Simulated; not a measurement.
# BaSbPt: one candidate structure, part 2 of 2

Aim: relax BaSbPt from this start, structure listed in a database for this formula (P-6m2, No. 187), and see where it ends.

DFT PBE, scalar-relativistic, plane waves, PAW.

## Step 5: Results

What follows sums up all 2 parts. Changes of volume or cell count from the first structure of part 1.

Formation energies count from the elements, computed with the same settings in runs not shown here.

```
                          quantity                                                                       value
                              cell  a = 4.611 Å, b = 4.611 Å, c = 4.927 Å, α = 90.00°, β = 90.00°, γ = 120.00°
                       space group                                                             P-6m2 (No. 187)
                            volume                                                               30.24 Å³/atom
                   gap on the mesh                                                                none (metal)
formation energy from the elements                                                              -0.949 eV/atom
```

In words: The space group stayed P-6m2, and from the first guess the volume went from 30.04 to 30.24 Å³/atom. With -0.95 eV/atom it lies under the elements, which doesn't yet make it stable against other compounds of them. The runs treat Pt, Sb without spin-orbit coupling.

Cost: 3 timed runs behind this (inputs of 3 atoms) took 1.5 to 38 s of wall time each, on one thread of AMD EPYC 9R45 (Zen 5). Among them: PBE single point, 1.5 s; PBE cell relaxation, 38 s. Launch command: `dft run input.yaml --threads 1 --pin off --max-ram 2560MiB --backend cpu --events-out ev --progress --plain --runs-dir out`. The times give a sense of scale, and aren't a controlled comparison. The hosts were shared, and the program was a development build.
